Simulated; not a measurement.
# Ti4O5: a relaxation

Aim: relax the cell and atoms of Ti4O5.

Computed with an electronic-structure code (DFT r2SCAN, scalar-relativistic, plane waves, PAW, unless a step's input says otherwise).

1 further run of the same task is left out (set aside as unsound or not needed).

**1. Starting point**

Symmetry: I4/m, No. 87, tetragonal system. Conventional cell: a = 6.612 Å, b = 6.612 Å, c = 4.151 Å, α = 90.00°, β = 90.00°, γ = 90.00°. Ti (site symmetry m) has 6 O at 2.01 to 2.14 Å as nearest neighbours. O (site symmetry m) is surrounded by 5 Ti at 2.08 to 2.14 Å. O (site symmetry 4/m) is surrounded by 4 Ti at 2.01 Å.

Structure file:

```
CELL_PARAMETERS angstrom
-3.30617 3.30617 2.07529
3.30617 -3.30617 2.07529
3.30617 3.30617 -2.07529
ATOMIC_POSITIONS crystal
Ti 0.60870 0.21655 0.82525
Ti 0.21655 0.39130 0.60785
Ti 0.78345 0.60870 0.39215
Ti 0.39130 0.78345 0.17475
O 0.90887 0.31075 0.21962
O 0.31075 0.09113 0.40188
O 0.68925 0.90887 0.59812
O 0.09113 0.68925 0.78038
O 0.50000 0.50000 0.00000
```

Source of the structure: the Materials Project (structure only).

**2. Probe: one point at the start**

The input, input.yaml:

```yaml
crystal:
  lattice:
    - [-3.3061679222, 3.3061679222, 2.0752854791]
    - [3.3061679222, -3.3061679222, 2.0752854791]
    - [3.3061679222, 3.3061679222, -2.0752854791]
  atoms:
    - { symbol: Ti, position: [0.60869752, 0.21654752, 0.82524503], spin: 1.0 }
    - { symbol: Ti, position: [0.21654752, 0.39130248, 0.60785], spin: 1.0 }
    - { symbol: Ti, position: [0.78345248, 0.60869752, 0.39215], spin: 1.0 }
    - { symbol: Ti, position: [0.39130248, 0.78345248, 0.17475497], spin: 1.0 }
    - { symbol: O, position: [0.90887014, 0.31074964, 0.21961978] }
    - { symbol: O, position: [0.31074964, 0.09112985, 0.40187949] }
    - { symbol: O, position: [0.68925036, 0.90887014, 0.59812051] }
    - { symbol: O, position: [0.09112985, 0.68925036, 0.78038022] }
    - { symbol: O, position: [0.5, 0.5, 0.0] }
basis:
  ecutwfc: 500
kpoints:
  mp_grid: { grid: [6, 6, 6] }
hamiltonian:
  xc: r2scan
scf:
  occupations: { method: gaussian, width: 0.1 }
  lower_state_search: "off"
output:
  forces: true
  stress: true
  eigenvalues: true
  populations: true
magnetization:
  spin_polarized: true
```

Started as:

```
> dft run input.yaml --threads 2 --pin off --max-ram 5120MiB --backend cpu --events-out ev --progress --plain --runs-dir out
```

What it wrote, cut to the lines that bear on the results:

```text
Warning: RAYON_NUM_THREADS=2 ignored (pool sized by the plan → 2); use --threads N
[...]
Pseudopotentials: kind: paw
Pseudopotential: Ti, paw, valence charge 12, recommended cutoff 500 eV (meta_gga), Ti.paw
Pseudopotential: O, paw, valence charge 6, recommended cutoff 500 eV (meta_gga), O.paw
Functional definition: r2SCAN
[...]
Crystal: 9 atoms, lattice volume = 90.738 Å³
Basis set: ecut = 500 eV, 2295 PW (Γ), exchange–correlation on 160×160×160 points (64 copies of the dense FFT grid, shifted against one another)
Bands: 50, of which v1, the nominal top of the filled ones, is band 39 counted from 1 (38 counted from 0)
Symmetry: 8 space group operations
Space group: I4/m (ITA 87), of the structure as read, at distance tolerance 4.5e-5 Å
Magnetic group: BNS 87.75 (UNI 735), of the structure as read, at distance tolerance 4.5e-5 Å
k-points: 36 of 216
[...]
Starting moments: Σ|m| = 4 μB on 4 of 9 sites
[...]
SCF iter   1: F=-12871.934939 eV  HF=-12872.805039 eV  |F-HF|=8.70e-1  |Δ(HF+E_count)|=         —  Δρ=6.13e-2 (↑3.50e-2 ↓6.13e-2)  dr2=3.77e0  dr2_τ=1.17e-1  dr2_m=1.12e0  M=1.510 μB ∫|m|=1.871 μB  β_m=0.30  ethr=3.10e-3  ⟨swp⟩=5.9  Hψ=13854  notcnv=0
[...]
spin=Collinear: Kerker preconditioning applied to the charge; magnetization (m = ρ↑ − ρ↓) channel mixes plain (no charge-response kernel on spin).
[...]
spin-set hold released at iteration 9 (site moments contracting): the magnetisation degrees of freedom join the quasi-Newton model from the next iteration; the mixer history was flushed
[...]
WARN: the starting moments were not kept: the SCF closed with an absolute magnetisation of 9.2e-5 μB, where they sum to 4 μB in size (4 sites). That is at most 0.1 of that sum. Measured as dr2_m measures the in/out step, that magnetisation stands 1.2e-9 eV from none, at or under the [...]
this state was not tested for a lower state beside it, because the mixer in use, unlike msr1, does not test its closes by its own steps (another_mixer; see scf.mixing.algorithm and scf.lower_state_search)
SCF converged after 22 iterations
Magnetization: 0.0001 μB (39.0000 up, 39.0000 down)
Absolute magnetization: 0.0001 μB (∫|ρ↑−ρ↓|, with the PAW one-centre terms)
Spin contamination: 0.0000 ħ² per cell (⟨S²⟩ above its minimum at these occupations)
[...]
Free energy (F): -12874.032232 eV
[...]
E sigma→0 (E₀):  -12874.026584 eV
Entropy (-TS):   -0.011297 eV (-1.255 meV/atom)
Fermi energy:    15.401853 eV
[...]
--- Forces (eV/Å), atoms counted from 1 ---
  atom   1  Ti     0.00338022     0.04016799    -0.00000000
  atom   2  Ti    -0.04016799     0.00338022    -0.00000000
  atom   3  Ti     0.04016799    -0.00338022     0.00000000
  atom   4  Ti    -0.00338022    -0.04016799    -0.00000000
  atom   5  O     -0.03141928    -0.06439264     0.00000000
  atom   6  O      0.06439264    -0.03141928    -0.00000000
  atom   7  O     -0.06439264     0.03141928    -0.00000000
  atom   8  O      0.03141928     0.06439264     0.00000000
[...]
--- Stress (GPa, compression-positive) ---
       -1.376491      -0.000001      -0.000000
        0.000001      -1.376491      -0.000000
        0.000000       0.000000      -2.242772
  P = ⅓ Tr σ = -1.6653 GPa (-16.653 kbar)
--- Band table (eV; the first three rows and the last of 72) ---
[...]
--- Löwdin populations: 9 sites ---
  site symbol       q [e]    m [muB]
     0     Ti     11.0193     0.0000
     1     Ti     11.0193     0.0000
     2     Ti     11.0193     0.0000
     3     Ti     11.0193     0.0000
     4      O      6.7403    -0.0000
     5      O      6.7403    -0.0000
     6      O      6.7403    -0.0000
     7      O      6.7403    -0.0000
     8      O      6.6845     0.0000
  spilling = 0.003551 (of n_electrons = 78.000000)
```

Wall time 2.5 min (2 threads of Intel Xeon at 2.50GHz (Skylake/Cascade Lake), shared host); peak memory 0.86 GiB.

By site:

| atom | Löwdin electrons |
| --- | --- |
| Ti1 | 11.02 |
| Ti2 | 11.02 |
| Ti3 | 11.02 |
| Ti4 | 11.02 |
| O5 | 6.74 |
| O6 | 6.74 |
| O7 | 6.74 |
| O8 | 6.74 |
| O9 | 6.68 |

The Löwdin counts miss 0.28 of the 78 electrons, which the atomic orbitals do not span, so they are no charges.

Read-out: pressure -1.7 GPa, largest force 0.07 eV/Å, gap on this mesh none (metal). The gap decides the next run's mesh: 10×10×10 points.

(Part 1 of 2 ends here.)
